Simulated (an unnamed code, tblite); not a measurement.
# The cluster Zn4H14S4: spin states and exact exchange

Is the singlet the ground state of the cluster Zn4H14S4? Other spin states are computed and compared level by level.

Method: as each input shows; program: unnamed code, Gaussian basis.

Levels to be run: triplet, at the geometry of the singlet (GFN1-xTB, GFN2-xTB, PBE0-D4/def2-TZVP, PBE-D4/def2-TZVP); the singlet's energies come from earlier runs.

1 further run of the same task is left out (set aside as unsound or not needed).

**1. The relaxed structure**

The geometry is that of the singlet, from an earlier relaxation (PBE-D4/def2-SVP).

22 atoms, charge 0, spin multiplicity 1.

Bond lengths: Zn1–S4 2.501 Å, Zn1–H9 1.567 Å, Zn1–H10 1.604 Å, S2–Zn6 2.488 Å, S2–H11 1.373 Å, S2–H12 1.373 Å, Zn3–S4 2.498 Å, Zn3–H13 1.603 Å, Zn3–H14 1.565 Å, S4–Zn7 2.500 Å, S4–H15 1.359 Å, S5–Zn6 2.489 Å, S5–H16 1.373 Å, S5–H17 1.373 Å, Zn6–S8 2.488 Å, Zn6–H18 1.566 Å, Zn7–H19 1.567 Å, Zn7–H20 1.605 Å and more. Angles: S4–Zn1–H9 109.1°, S4–Zn1–H10 103.1°, H9–Zn1–H10 147.8°, Zn6–S2–H11 95.3°, Zn6–S2–H12 94.7°, H11–S2–H12 92.5°, S4–Zn3–H13 103.1°, S4–Zn3–H14 109.4°, H13–Zn3–H14 147.5°, Zn1–S4–Zn3 117.7°, Zn1–S4–Zn7 117.9°, Zn1–S4–H15 98.8°, Zn3–S4–Zn7 117.6°, Zn3–S4–H15 98.7°, Zn7–S4–H15 98.7°, Zn6–S5–H16 94.8°, Zn6–S5–H17 95.4°, H16–S5–H17 92.5° and more.

**2. Triplet at the fixed geometry, GFN1-xTB**

Tight binding, by tblite at 300 K electronic temperature and without a spin-polarisation term:

```python
tblite.interface.Calculator('GFN1-xTB', numbers, positions, charge=0, uhf=2).singlepoint()
```

Energy -690.4650 eV.

**3. Triplet at the fixed geometry, GFN2-xTB**

Tight binding, by tblite at 300 K electronic temperature and without a spin-polarisation term:

```python
tblite.interface.Calculator('GFN2-xTB', numbers, positions, charge=0, uhf=2).singlepoint()
```

Energy -604.1039 eV.

**4. Triplet at the fixed geometry, PBE0-D4/def2-TZVP**

File in.yaml:

```yaml
crystal:
  periodic: [false, false, false]
  atoms:
    - {symbol: Zn, position_ang: [-2.463332, -0.230581, -1.541153]}
    - {symbol: S, position_ang: [-1.016955, -1.938517, 0.884196]}
    - {symbol: Zn, position_ang: [1.437451, -1.988720, -1.566748]}
    - {symbol: S, position_ang: [-0.004862, 0.019008, -1.924134]}
    - {symbol: S, position_ang: [2.181478, 0.072269, 0.898318]}
    - {symbol: Zn, position_ang: [0.001260, -0.017778, 2.094666]}
    - {symbol: Zn, position_ang: [1.018135, 2.265022, -1.524318]}
    - {symbol: S, position_ang: [-1.162450, 1.838608, 0.915648]}
    - {symbol: H, position_ang: [-3.177752, -0.455257, -2.917682]}
    - {symbol: H, position_ang: [-2.599426, -0.086010, 0.050960]}
    - {symbol: H, position_ang: [-0.398212, -2.904964, 1.637123]}
    - {symbol: H, position_ang: [-2.149339, -1.973049, 1.659715]}
    - {symbol: H, position_ang: [1.367994, -2.208544, 0.019862]}
    - {symbol: H, position_ang: [2.002098, -2.475117, -2.943167]}
    - {symbol: H, position_ang: [-0.006580, 0.032243, -3.283188]}
    - {symbol: H, position_ang: [2.769921, -0.906696, 1.659472]}
    - {symbol: H, position_ang: [2.710507, 1.076093, 1.670736]}
    - {symbol: H, position_ang: [0.002409, -0.027675, 3.660532]}
    - {symbol: H, position_ang: [1.179053, 3.013127, -2.891882]}
    - {symbol: H, position_ang: [1.227879, 2.287315, 0.066646]}
    - {symbol: H, position_ang: [-2.301795, 1.781077, 1.679069]}
    - {symbol: H, position_ang: [-0.617480, 2.828148, 1.695339]}
basis:
  gaussian: {orbitals: def2-TZVP, fitting: {mean_field: def2-universal-jkfit}}
magnetization: {spin_polarized: true, initial_magnetization: 2}
hamiltonian: {xc: pbe0, dispersion: d4}
scf: {omitted_lower_state_checks: [starts]}
output: {orbitals: {seedname: orbitals}}
```

On the command line:

```sh
dft run in.yaml --threads 2 --pin off --events-out ev --progress --plain --max-ram 20480MiB --backend cuda --devices 0, --max-vram 18GiB
```

What it wrote:

```text
Functional definition: PBE0
  name "PBE0"
  cite "Adamo & Barone, J. Chem. Phys. 110, 6158 (1999) doi:10.1063/1.478522"
  cite "Perdew, Burke & Ernzerhof, Phys. Rev. Lett. 77, 3865 (1996) doi:10.1103/PhysRevLett.77.3865"
  parent pbe
  parameter a = 0.25
  parameter kappa = 0.804
  parameter beta = 0.06672455060314922
  exchange = (1 - a)*pbe_x(kappa = kappa, mu = beta*pi^2/3) + a*exact_x
  correlation = pbe_c(beta = beta)
these checks for a lower state are left out or cut short: starts
1820 factors; integrals over basis functions are off by at most 5.8e-1 eV
mean field evaluation 1: about -237195.9377 eV, gradient 5.0e1 eV
mean field evaluation 2: about -237187.6821 eV, gradient 9.8e1 eV
mean field evaluation 4: about -237200.8254 eV, gradient 8.8e0 eV
mean field evaluation 8: about -237201.5779 eV, gradient 7.7e-1 eV
mean field evaluation 16: about -237201.7411 eV, gradient 3.0e-1 eV
mean field -237201.75019334 eV, -8717.0035384844 hartree, gradient 8.9e-6 eV, S^2 2.008472; 0 other end points of the search recorded, 0 dependent functions left out
reference -237201.75025736 eV, -8717.0035408371 hartree; 100, 98 occupied and 324, 326 virtual orbitals, 1820 factors
Total energy: -237202.64357462 eV, -8717.0363696408 hartree
Checks for a lower state left out: starts
```

It took 5.5 s on 1 × H100 (card shared with other runs) with 2 threads of AMD EPYC 7R13, shared host; peak host memory 1 GiB.

From the report: HOMO -2.61 eV, LUMO -6.14 eV (over both spins; with the spin held, an empty level of the minority spin lies below the top filled one); ⟨S²⟩ 2.008 (pure: 2.00).

**5. Triplet at the fixed geometry, PBE-D4/def2-TZVP**

start.molden holds the orbitals of an earlier run on this state, given as this run's starting guess.

in.yaml, as its differences from that of step 4:

```diff
@@ -26,5 +26,5 @@
 basis:
-  gaussian: {orbitals: def2-TZVP, fitting: {mean_field: def2-universal-jkfit}}
+  gaussian: {orbitals: def2-TZVP, fitting: {mean_field: def2-universal-jkfit}, initial_orbitals: start.molden}
 magnetization: {spin_polarized: true, initial_magnetization: 2}
-hamiltonian: {xc: pbe0, dispersion: d4}
+hamiltonian: {xc: pbe, dispersion: d4}
 scf: {omitted_lower_state_checks: [starts]}
```

The command is unchanged.

What it wrote:

```text
Functional definition: PBE
  name "PBE"
  cite "Perdew, Burke & Ernzerhof, Phys. Rev. Lett. 77, 3865 (1996) doi:10.1103/PhysRevLett.77.3865"
  parent pbe
  parameter kappa = 0.804
  parameter beta = 0.06672455060314922
  exchange = pbe_x(kappa = kappa, mu = beta*pi^2/3)
  correlation = pbe_c(beta = beta)
these checks for a lower state are left out or cut short: starts
1820 factors; integrals over basis functions are off by at most 5.8e-1 eV
mean field evaluation 1: about -237195.8246 eV, gradient 1.5e1 eV
mean field evaluation 2: about -237196.3472 eV, gradient 7.3e-1 eV
mean field evaluation 4: about -237196.5054 eV, gradient 3.9e-1 eV
mean field evaluation 8: about -237196.5190 eV, gradient 2.7e-1 eV
mean field evaluation 16: about -237196.5286 eV, gradient 8.0e-4 eV
mean field -237196.52862794 eV, -8716.8116494950 hartree, gradient 2.8e-6 eV, S^2 2.003235; 0 other end points of the search recorded, 0 dependent functions left out
reference -237196.52871586 eV, -8716.8116527261 hartree; 100, 98 occupied and 324, 326 virtual orbitals, 1820 factors
Total energy: -237197.53398416 eV, -8716.8485956549 hartree
Checks for a lower state left out: starts
```

Run time: 5.5 s. Hardware: 1 × H100 (card shared with other runs) with 2 threads of AMD EPYC 7R13, shared host; peak host memory 0.97 GiB.

From the report: HOMO -2.01 eV, LUMO -6.43 eV (over both spins; with the spin held, an empty level of the minority spin lies below the top filled one); ⟨S²⟩ 2.003 (pure: 2.00).

**6. Triplet less singlet, vertical**

The singlet's energies are those of its earlier runs, whose logs aren't repeated here.

| level | triplet less singlet, vertical (kJ/mol) | time |
| --- | --- | --- |
| GFN1-xTB | +534.4 | – |
| GFN2-xTB | +419.1 | – |
| PBE-D4/def2-TZVP | +423.8 | 8 s |
| PBE0-D4/def2-TZVP | +484.3 | 7.5 s |

Times add the two runs. Tight binding without a spin term can't rank spin states.

**7. Outcome**

```
                                                quantity                                       value
triplet less singlet, vertical, functionals in def2-TZVP  +423.8 (PBE-D4) to +484.3 kJ/mol (PBE0-D4)
```

What this shows: All functionals put the triplet above the singlet, over a spread of 60.6 kJ/mol. The checks for a lower triplet were left out, so another state of that spin may lie lower. These are electronic energies, without zero-point motion, entropy or surroundings.
